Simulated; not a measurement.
**Al3Ru2: a line through a two-coordinate scan**

One line of a two-coordinate grid on Al3Ru2 (I4/mmm, No. 139; 5 atoms in the cell): equal normal strain along x and y is varied, at amplitude of mode 4 (145 cm⁻¹) = −0.15 Å.

Method: DFT PBEsol, scalar-relativistic, plane waves, PAW.

### Step 1. The structure to begin with

It takes space group I4/mmm (No. 139, tetragonal). Conventional cell: a = 3.073 Å, b = 3.073 Å, c = 14.251 Å, α = 90.00°, β = 90.00°, γ = 90.00°. Al (site symmetry 4/mmm) has 8 Ru at 2.64 Å and 2 Al at 2.76 Å as nearest neighbours. Al (site symmetry 4mm) is surrounded by 5 Ru at 2.51 to 2.86 Å and 5 Al at 2.70 to 2.76 Å. Around Ru (site symmetry 4mm) lie 9 Al at 2.51 to 2.86 Å.

As a file:

```
CELL_PARAMETERS angstrom
-1.53662 1.53662 7.12530
1.53662 -1.53662 7.12530
1.53662 1.53662 -7.12530
ATOMIC_POSITIONS crystal
Al 0.00000 0.00000 0.00000
Al 0.80625 0.80625 0.00000
Al 0.19375 0.19375 0.00000
Ru 0.60566 0.60566 0.00000
Ru 0.39434 0.39434 0.00000
```

It goes back to an entry of the Materials Project, which need not be the stable form.

It is the result of an earlier relaxation at this level (volume 13.46 Å³/atom; gap on the mesh: none (metal)).

### Step 2. The scan

The energy is mapped over a normal mode and a strain (zone-centre modes of the cell shown) (x along [1 0 0], y along [0 1 0], z along [0 0 1] of the conventional cell).

First coordinate, amplitude of mode 4 (145 cm⁻¹), largest displacement in the unstrained cell: 7 values from −0.15 Å. Second coordinate, equal normal strain along x and y: 7 values from −4.00 %.

Nothing else is relaxed (the pattern is fixed in fractional coordinates). Energies count from the relaxed high-symmetry cell. Points are written as (first, second).

The modes come from a phonon run on the reference cell, made beforehand.

The patterns, per unit of each coordinate (Å):

```csv
atom,x1,y1,z1
Al1,0.000,0.000,0.000
Al2,-0.491,0.000,0.000
Al3,0.491,0.000,0.000
Ru4,1.000,0.000,0.000
Ru5,-1.000,0.000,0.000
```

### Step 3. The run at (−0.15 Å, −4.00 %)

The input, input.yaml:

```yaml
crystal:
  lattice:
    - [-1.4751541805, 1.4751541805, 7.1252996315]
    - [1.4751541805, -1.4751541805, 7.1252996315]
    - [1.4751541805, 1.4751541805, -7.1252996315]
  atoms:
    - { symbol: Al, position: [0.0, 0.0, 0.0] }
    - { symbol: Al, position: [0.8062541834, 0.8302217321, 0.0239675487] }
    - { symbol: Al, position: [0.1937458166, 0.1697782679, -0.0239675487] }
    - { symbol: Ru, position: [0.605660792, 0.5568523346, -0.0488084574] }
    - { symbol: Ru, position: [0.394339208, 0.4431476654, 0.0488084574] }
basis:
  ecutwfc: 420
kpoints:
  mp_grid: { grid: [18, 18, 18] }
hamiltonian:
  xc: pbesol
  pseudopotentials: { kind: paw, paw: { folder: soft_1 } }
scf:
  occupations: { method: gaussian, width: 0.15 }
output:
  forces: true
  stress: true
  eigenvalues: true
```

Command:

```bash
$ dft run input.yaml --threads 4 --pin off --max-ram 8192MiB --backend cpu --events-out ev --progress --plain --runs-dir out
```

Log, cut to the lines that bear on the results:

```text
Warning: <dir> the record states the generating functional pbe (its physics header spells it `PBE`), which answers neither for hamiltonian.xc's functional nor for the pbesol family's — results may be inconsistent (PPs are generated against a specific XC)
[...]
Warning: RAYON_NUM_THREADS=4 ignored (pool sized by the plan → 4); use --threads N
[...]
Pseudopotentials: kind: paw
Pseudopotential: Al, paw, valence charge 3, recommended cutoff 420 eV (normal), <dir>
Pseudopotential: Ru, paw, valence charge 16, recommended cutoff 420 eV (normal), <dir>
Functional definition: PBEsol
[...]
Crystal: 5 atoms, lattice volume = 62.021 Å³
Basis set: ecut = 420 eV, 1203 PW (Γ), FFT grids on a1+a3, a2+a3, a3, exchange–correlation on 40×40×100 points (8 copies of the dense FFT grid, shifted against one another)
Bands: 26, of which v1, the nominal top of the filled ones, is band 21 counted from 1 (20 counted from 0)
Symmetry: 4 space group operations
Space group: C2/m (ITA 12), of the structure as read, at distance tolerance 4.0e-5 Å
k-points: 1550 of 5832
[...]
SCF iter   1: F=—  HF=-13212.193222 eV  |F-HF|=—  |Δ(HF+E_count)|=         —  Δρ=1.22e-1  dr2=1.35e1  ethr=3.10e-3  ⟨swp⟩=6.3  Hψ=185737  notcnv=0
[...]
SCF iter   8: F=-13209.531086 eV  HF=-13209.531086 eV  |F-HF|=1.52e-8  |Δ(HF+E_count)|=   1.68e-7  Δρ=4.23e-6  dr2=1.79e-8  ethr=2.44e-10  ⟨swp⟩=9.7  Hψ=183145  notcnv=0
[...]
SCF converged after 8 iterations
Free energy (F): -13209.531086 eV
[...]
E sigma→0 (E₀):  -13209.522759 eV
Entropy (-TS):   -0.016653 eV (-3.331 meV/atom)
Fermi energy:    16.178594 eV
[...]
--- Forces (eV/Å), atoms counted from 1 ---
  atom   1  Al     0.00000000     0.00000000     0.00000000
  atom   2  Al    -0.06634129     0.00000000    -0.12508545
  atom   3  Al     0.06634129     0.00000000     0.12508545
  atom   4  Ru     1.50843918     0.00000000    -0.26313395
  atom   5  Ru    -1.50843918     0.00000000     0.26313395
[...]
--- Stress (GPa, compression-positive) ---
       23.346776       0.000000      -3.806559
        0.000000      25.237814       0.000000
       -3.806559       0.000000      14.075888
  P = ⅓ Tr σ = 20.8868 GPa (208.868 kbar)
--- Band table (eV; the first three rows and the last of 1550) ---
  k-point 0: bands = ["-55.6387", "-55.6318", "-25.7923", "-25.6999", "-25.6401", "-25.6324", "-25.6273", "-25.6268", "5.2454", "8.2559", "8.5266", "11.9352", "12.2157", "12.4518", "14.1034", "14.7320", "14.8428", "15.2457", "15.2496", "16.1363", "16.2461", "19.4201", "20.7056", [...]
[...]
```

It took 58 s on 4 threads of Arm Neoverse N1, shared host; peak memory 1.8 GiB.

Energy on the map's scale: 0.579 eV.

### Step 4. Grid point (−0.15 Å, −2.67 %)

input.yaml, as its differences from that of step 3:

```diff
@@ -2,5 +2,5 @@
   lattice:
-    - [-1.4751541805, 1.4751541805, 7.1252996315]
-    - [1.4751541805, -1.4751541805, 7.1252996315]
-    - [1.4751541805, 1.4751541805, -7.1252996315]
+    - [-1.4955912124, 1.4955912124, 7.1252996315]
+    - [1.4955912124, -1.4955912124, 7.1252996315]
+    - [1.4955912124, 1.4955912124, -7.1252996315]
   atoms:
```

Command:

```bash
$ dft run input.yaml --threads 4 --pin off --max-ram 8192MiB --backend cpu --events-out ev --progress --plain --runs-dir out
```

Log, cut to the lines that bear on the results:

```text
[...]
SCF converged after 8 iterations
Free energy (F): -13209.745422 eV
[...]
E sigma→0 (E₀):  -13209.737487 eV
Entropy (-TS):   -0.015869 eV (-3.174 meV/atom)
Fermi energy:    15.648757 eV
[...]
--- Forces (eV/Å), atoms counted from 1 ---
  atom   1  Al     0.00000000     0.00000000     0.00000000
  atom   2  Al    -0.09475797     0.00000000    -0.03169249
  atom   3  Al     0.09475797     0.00000000     0.03169249
  atom   4  Ru     1.39386418     0.00000000    -0.14574538
  atom   5  Ru    -1.39386418     0.00000000     0.14574538
[...]
--- Stress (GPa, compression-positive) ---
       14.727457       0.000000      -3.764663
        0.000000      16.466412       0.000000
       -3.764663       0.000000       9.104023
  P = ⅓ Tr σ = 13.4326 GPa (134.326 kbar)
--- Band table (eV; the first three rows and the last of 1550) ---
  k-point 0: bands = ["-56.1575", "-56.1507", "-26.2905", "-26.2047", "-26.1672", "-26.1594", "-26.1541", "-26.1501", "4.9106", "7.9039", "8.1518", "11.5915", "11.8507", "12.0886", "13.7446", "14.2185", "14.3419", "14.7312", "14.7338", "15.5451", "15.6578", "18.9536", "20.2275", [...]
[...]
```

It took 58 s on 4 threads of Arm Neoverse N1, shared host; peak memory 1.8 GiB.

That is 0.365 eV from the zero.

### Step 5. Grid point (−0.15 Å, −1.33 %)

input.yaml, as its differences from that of step 4:

```diff
@@ -2,5 +2,5 @@
   lattice:
-    - [-1.4955912124, 1.4955912124, 7.1252996315]
-    - [1.4955912124, -1.4955912124, 7.1252996315]
-    - [1.4955912124, 1.4955912124, -7.1252996315]
+    - [-1.5161819061, 1.5161819061, 7.1252996315]
+    - [1.5161819061, -1.5161819061, 7.1252996315]
+    - [1.5161819061, 1.5161819061, -7.1252996315]
   atoms:
@@ -24 +24,5 @@
   eigenvalues: true
+  write_density: true
+  write_potential: true
+  elf: true
+  volumetric_format: npy
```

Command:

```bash
$ dft run input.yaml --threads 4 --pin off --max-ram 8192MiB --backend cpu --events-out ev --progress --plain --runs-dir out
```

Log:

```text
Warning: <dir> the record states the generating functional pbe (its physics header spells it `PBE`), which answers neither for hamiltonian.xc's functional nor for the pbesol family's — results may be inconsistent (PPs are generated against a specific XC)
Warning: <dir> the record states the generating functional pbe (its physics header spells it `PBE`), which answers neither for hamiltonian.xc's functional nor for the pbesol family's — results may be inconsistent (PPs are generated against a specific XC)
Warning: RAYON_NUM_THREADS=4 ignored (pool sized by the plan → 4); use --threads N
basis.fft_grid_basis auto: the FFT boxes are laid along the combinations [[1, -1, 0], [0, 1, 0], [1, 0, 1]] of the cell's own vectors, 4.288, 7.441 and 3.032 Å long. The dense box has 30×50×24 points. Along the cell's own vectors, as sized, it would have 50×50×50, 3.47 times as many. Of the 4 symmetry operations that the crystal satisfies within crystal.symmetry.tolerance (time reversal apart; of a slab, those that keep its plane) the dense box along the cell's own vectors carries 4, and the one as laid loses 2 of those. basis.fft_grid_basis: typed keeps the cell's own vectors: state it where this run's energies or levels are differenced outside the engine with another run's, or held beside a run that keeps those vectors. Those combinations have planes normal to reciprocal vector 3, as the cell's own vectors have. Each planar average written beside output.write_density, output.write_potential has a row for each plane of the box: 24. The volumetric files lie along those combinations, not along the cell's own vectors: a cube or XSF file states them, and fields.json those of NumPy files.
Engine: dft, aarch64-unknown-linux-gnu
[... 4 set-up lines as earlier in the session ...]
  exchange = pbesol_x
  correlation = pbesol_c
Crystal: 5 atoms, lattice volume = 65.519 Å³
Basis set: ecut = 420 eV, 1267 PW (Γ), FFT grids on a1−a2, a2, a1+a3, exchange–correlation on 60×100×48 points (8 copies of the dense FFT grid, shifted against one another)
Bands: 26, of which v1, the nominal top of the filled ones, is band 21 counted from 1 (20 counted from 0)
[... 2 set-up lines as earlier in the session ...]
k-points: 1550 of 5832
Non-local potential: Al, projectors of the file, l = 0: 2, l = 1: 2, l = 2: 1
Non-local potential: Ru, projectors of the file, l = 0: 3, l = 1: 2, l = 2: 2, l = 3: 1
PAW form: soft (Blöchl's): semilocal exchange-correlation on the pseudo side does not see the compensation charge
PAW frozen core: Al, regenerated for the run's functional, and the local potential with it (the file was generated under x = pbe(κ = 0.804, μ = 0.2195149727645171), c = pbe(β = 0.06672455060314922))
PAW frozen core: Ru, regenerated for the run's functional, and the local potential with it (the file was generated under x = pbe(κ = 0.804, μ = 0.2195149727645171), c = pbe(β = 0.06672455060314922))
PAW one-centre angular grid: Al, 110 points (default); XC on 64 Gauss nodes
PAW one-centre angular grid: Ru, 590 points (default); XC on 64 Gauss nodes
Initial density: superposition of atomic densities (chi_scale 0.1, normalization cell, long waves kept (reshape's long-wave potential 0.09 eV rms))
Initial wavefunctions: pseudopotential atomic-orbital guess
Functional: x = pbesol(κ = 0.804, μ = 0.12345679012345678), c = pbesol(β = 0.046)
SCF iter   1: F=—  HF=-13212.580549 eV  |F-HF|=—  |Δ(HF+E_count)|=         —  Δρ=1.21e-1  dr2=1.44e1  ethr=3.10e-3  ⟨swp⟩=6.2  Hψ=183236  notcnv=0
preconditioner: auto → Kerker (q_TF=auto, 2.523 Å⁻¹)  [metal: Δε(μ)=0.004 eV  Ē_g=6.880 eV  σ=0.150 eV  W_gap=0.01  n_scr=20 (ndim 8)  ℏωp=22.9 eV  f_vac=0.000  D(μ)=2.67/eV (n_scr^D=22)]
SCF iter   2: F=—  HF=-13210.411094 eV  |F-HF|=—  |Δ(HF+E_count)|=    2.17e0  Δρ=5.38e-2  dr2=2.84e0  ethr=3.10e-3  ⟨swp⟩=2.6  Hψ=87142  notcnv=0  defer=1593
SCF iter   3: F=—  HF=-13209.888063 eV  |F-HF|=—  |Δ(HF+E_count)|=   5.23e-1  Δρ=8.61e-3  dr2=6.14e-2  ethr=3.10e-3  ⟨swp⟩=2.2  Hψ=62457  notcnv=0  defer=1593
SCF iter   4: F=—  HF=-13209.874740 eV  |F-HF|=—  |Δ(HF+E_count)|=   1.33e-2  Δρ=1.56e-3  dr2=2.75e-3  ethr=1.50e-4  ⟨swp⟩=1.4  Hψ=63751  notcnv=0  defer=1589
SCF iter   5: F=—  HF=-13209.873855 eV  |F-HF|=—  |Δ(HF+E_count)|=   8.85e-4  Δρ=4.22e-4  dr2=1.46e-4  ethr=6.71e-6  ⟨swp⟩=2.1  Hψ=57768  notcnv=0  defer=1589
SCF iter   6: F=—  HF=-13209.873802 eV  |F-HF|=—  |Δ(HF+E_count)|=   5.24e-5  Δρ=8.65e-5  dr2=7.54e-6  ethr=3.56e-7  ⟨swp⟩=2.1  Hψ=57054  notcnv=0  defer=1589
SCF iter   7: F=—  HF=-13209.873783 eV  |F-HF|=—  |Δ(HF+E_count)|=   1.93e-5  Δρ=2.31e-5  dr2=4.62e-7  ethr=1.84e-8  ⟨swp⟩=2.4  Hψ=60392  notcnv=0  defer=1589
SCF iter   8: F=-13209.873783 eV  HF=-13209.873783 eV  |F-HF|=1.71e-8  |Δ(HF+E_count)|=   1.57e-7  Δρ=4.04e-6  dr2=1.96e-8  ethr=2.44e-10  ⟨swp⟩=12.8  Hψ=277691  notcnv=0
SCF 1 converged in 8 iterations: F = -13209.873783 eV  dr2 = 1.96e-8
SCF converged after 8 iterations
Free energy (F): -13209.873783 eV
Harris-Foulkes:  -13209.873783 eV  (|F-HF|=1.71e-8)
Internal energy: -13209.858784 eV  (E = F + TS)
E sigma→0 (E₀):  -13209.866283 eV
Entropy (-TS):   -0.014999 eV (-3.000 meV/atom)
Fermi energy:    15.140408 eV
--- Per-component energies (eV) ---
  E_band       = -251.284862
  E_kinetic    = 1006.084584
  E_local      = -4071.733486  (includes V_loc(G=0)·N_el)
  E_nonlocal   = 865.635316
  E_hartree    = 1532.381603
  E_xc         = -457.106118
  E_vxc        = -525.743554  (∫ρ·V_xc dr)
  E_paw        = -8254.715817  (= ΣΔE_a)
  E_vpaw       = -590.301262  (= ΣTr[D̂ρ^β])
  E_aug_tail   = 0.001282  (compensation charges beyond the density's cutoff)
  E_ewald      = -3830.970159
  E_core_change = 0.564011  (= ΣΔE_core)
  E_smearing   = -0.014999  (= −TS)
  E_closure    = 0.000000  (closes the sum)
  Σ components = -13209.873783   (vs F -13209.873783, Δ=0.00e0)
--- Forces (eV/Å), atoms counted from 1 ---
  atom   1  Al     0.00000000     0.00000000     0.00000000
  atom   2  Al    -0.12140046     0.00000000     0.03420188
  atom   3  Al     0.12140046     0.00000000    -0.03420188
  atom   4  Ru     1.28206080     0.00000000    -0.04559165
  atom   5  Ru    -1.28206080     0.00000000     0.04559165
  max |Σ_I F_I| component: 0.00e0 eV/Å
--- Stress (GPa, compression-positive) ---
        7.062381       0.000000      -3.721384
        0.000000       8.651302      -0.000000
       -3.721384      -0.000000       4.830848
  P = ⅓ Tr σ = 6.8482 GPa (68.482 kbar)
--- Band table (eV; the first three rows and the last of 1550) ---
  k-point 0: bands = ["-56.6627", "-56.6559", "-26.7750", "-26.7006", "-26.6798", "-26.6720", "-26.6666", "-26.6530", "4.5882", "7.5661", "7.7908", "11.2566", "11.4931", "11.7325", "13.3864", "13.7222", "13.8653", "14.2334", "14.2346", "14.9732", "15.0887", "18.4989", "19.7579", "20.6160", "20.7317", "20.8358"]
  k-point 1: bands = ["-56.6619", "-56.6551", "-26.7738", "-26.7027", "-26.6850", "-26.6771", "-26.6716", "-26.6550", "4.6966", "7.6322", "7.9108", "11.3010", "11.5368", "11.7688", "13.3471", "13.6617", "13.8476", "14.1406", "14.2011", "14.8234", "14.9539", "18.6394", "19.7243", "19.9315", "20.4010", "21.0985"]
  k-point 2: bands = ["-56.6596", "-56.6528", "-26.7704", "-26.7110", "-26.6999", "-26.6918", "-26.6856", "-26.6587", "5.0169", "7.8256", "8.2593", "11.4294", "11.6651", "11.8641", "13.2130", "13.4345", "13.8210", "13.9668", "14.1213", "14.4050", "14.5753", "18.9124", "19.0311", "19.8559", "20.1156", "20.6732"]
  k-point 1549: bands = ["-56.6626", "-56.6559", "-26.7732", "-26.7015", "-26.6798", "-26.6720", "-26.6665", "-26.6540", "5.0446", "5.9136", "9.6439", "10.9090", "11.4113", "11.8345", "13.0585", "13.5095", "13.6037", "14.4997", "14.5549", "14.9912", "15.0742", "17.3725", "19.6766", "19.9543", "20.8983", "22.0637"]
```

Run time: 97 s. Hardware: 4 threads of Arm Neoverse N1, shared host; peak memory 1.8 GiB.

The maps below are laid out on this run's own conventional cell (a, b, c = 14.570, 3.032, 3.032 Å).

Density in a lattice plane of the grid's cell (edges 14.57 and 3.03 Å, at 0.000 of the third edge), which holds Al and Ru.

Values in e/Å³, 6 rows by 12 columns:
```
0.11 0.28 0.28 0.17 0.26 0.27 0.21 3.27 0.98 0.22 0.09 0.23
0.21 0.28 0.25 0.18 0.29 0.84 0.24 8.94 1.27 0.23 0.15 0.23
0.20 0.25 0.26 0.22 0.57 6.05 0.26 6.05 0.57 0.22 0.26 0.25
0.21 0.23 0.15 0.23 1.27 8.94 0.24 0.84 0.29 0.18 0.25 0.28
0.11 0.23 0.09 0.22 0.98 3.27 0.21 0.27 0.26 0.17 0.28 0.28
0.05 0.26 0.22 0.20 0.40 0.40 0.20 0.40 0.40 0.20 0.22 0.26
```
Columns run along the first of these edges and rows up along the second, over one cell in 12 and 6 even steps from the bottom left corner. Atoms in the plane (fractional): Al at (0.00, 0.00), Al at (0.19, 0.22), Al at (0.81, 0.78), Ru at (0.39, 0.35), Ru at (0.61, 0.65).

ELF in the same plane.

Values, 6 rows by 12 columns:
```
0.05 0.48 0.52 0.30 0.44 0.34 0.40 0.50 0.32 0.52 0.02 0.45
0.42 0.40 0.46 0.34 0.37 0.27 0.34 0.57 0.32 0.54 0.13 0.43
0.42 0.38 0.52 0.50 0.29 0.61 0.33 0.61 0.29 0.50 0.52 0.38
0.42 0.43 0.13 0.54 0.32 0.57 0.34 0.27 0.37 0.34 0.46 0.40
0.05 0.45 0.02 0.52 0.32 0.50 0.40 0.34 0.44 0.30 0.52 0.48
0.73 0.51 0.29 0.43 0.31 0.21 0.42 0.21 0.31 0.43 0.29 0.51
```
Columns run along the first of these edges and rows up along the second, over one cell in 12 and 6 even steps from the bottom left corner. Atoms in the plane (fractional): Al at (0.00, 0.00), Al at (0.19, 0.22), Al at (0.81, 0.78), Ru at (0.39, 0.35), Ru at (0.61, 0.65).

Both are smooth fields of the valence electrons: close to the nuclei they are not physical.

Outside the cores ELF peaks at 0.69 on the Al–Ru line, 1.0 Å from Al; 0.55 beside Al, off the lines to its neighbours, 1.0 Å from Al; 0.46 in the shell around Al, 1.1 Å from Al.

Energy on the map's scale: 0.236 eV.

### Step 6. The run at (−0.15 Å, 0.00 %)

input.yaml, as its differences from that of step 5:

```diff
@@ -2,5 +2,5 @@
   lattice:
-    - [-1.5161819061, 1.5161819061, 7.1252996315]
-    - [1.5161819061, -1.5161819061, 7.1252996315]
-    - [1.5161819061, 1.5161819061, -7.1252996315]
+    - [-1.536618938, 1.536618938, 7.1252996315]
+    - [1.536618938, -1.536618938, 7.1252996315]
+    - [1.536618938, 1.536618938, -7.1252996315]
   atoms:
```

Command:

```bash
$ dft run input.yaml --threads 4 --pin off --max-ram 8192MiB --backend cpu --events-out ev --progress --plain --runs-dir out
```

Log, cut to the lines that bear on the results:

```text
[...]
SCF converged after 8 iterations
Free energy (F): -13209.922550 eV
[...]
E sigma→0 (E₀):  -13209.915381 eV
Entropy (-TS):   -0.014337 eV (-2.867 meV/atom)
Fermi energy:    14.659460 eV
[...]
--- Forces (eV/Å), atoms counted from 1 ---
  atom   1  Al     0.00000000     0.00000000     0.00000000
  atom   2  Al    -0.14592175     0.00000000     0.07516480
  atom   3  Al     0.14592175     0.00000000    -0.07516480
  atom   4  Ru     1.17533151     0.00000000     0.03755502
  atom   5  Ru    -1.17533151     0.00000000    -0.03755502
[...]
--- Stress (GPa, compression-positive) ---
        0.368320       0.000000      -3.676208
        0.000000       1.814477       0.000000
       -3.676208       0.000000       1.219554
  P = ⅓ Tr σ = 1.1341 GPa (11.341 kbar)
--- Band table (eV; the first three rows and the last of 1550) ---
  k-point 0: bands = ["-57.1470", "-57.1403", "-27.2393", "-27.1824", "-27.1708", "-27.1631", "-27.1571", "-27.1275", "4.2821", "7.2464", "7.4480", "10.9346", "11.1483", "11.3887", "13.0284", "13.2495", "13.4240", "13.7584", "13.7587", "14.4282", "14.5463", "18.0620", "19.3019", [...]
[...]
```

Run time: 95 s. Hardware: 4 threads of Arm Neoverse N1, shared host; peak memory 1.9 GiB.

The maps below are laid out on this run's own conventional cell (a, b, c = 14.578, 3.073, 3.073 Å).

Density in a lattice plane of the grid's cell (edges 14.58 and 3.07 Å, at 0.000 of the third edge), which holds Al and Ru.

Ten even steps from '0' (0.05 e/Å³) to '9' (9.82 e/Å³):
```
000000000000003500000000
000000000000009910000000
000000000460006400000000
000000001990000000000000
000000000530000000000000
000000000000000000000000
```
Columns run along the first of these edges and rows up along the second, over one cell in 24 and 6 even steps from the bottom left corner. Atoms in the plane (fractional): Al at (0.00, 0.00), Al at (0.19, 0.22), Al at (0.81, 0.78), Ru at (0.39, 0.35), Ru at (0.61, 0.65).

ELF in the same plane.

Ten even steps from ' ' (0.03) to '@' (0.74):
```
  ********++--++++======++--**##==****..  ++**::
++**++++++++==++==::--::==--####==****  ..**++++
++++==++**==**##--##%%--==--%%##--##**==**++==++
++++++**..  ****==####--==::--::==++==++++++++**
  ::**++  ..****==##**--++======++++--++********
@@..****--::++++--::::==++==::::--++++::--****..
```
Columns run along the first of these edges and rows up along the second, over one cell in 24 and 6 even steps from the bottom left corner. Atoms in the plane (fractional): Al at (0.00, 0.00), Al at (0.19, 0.22), Al at (0.81, 0.78), Ru at (0.39, 0.35), Ru at (0.61, 0.65).

Both are smooth fields of the valence electrons: close to the nuclei they are not physical.

The highest ELF values outside the cores: 0.70 on the Al–Ru line, 1.1 Å from Al; 0.59 beside Al, off the lines to its neighbours, 1.0 Å from Al.

On the map this point reads 0.188 eV.

(Part 1 of 2 ends here.)
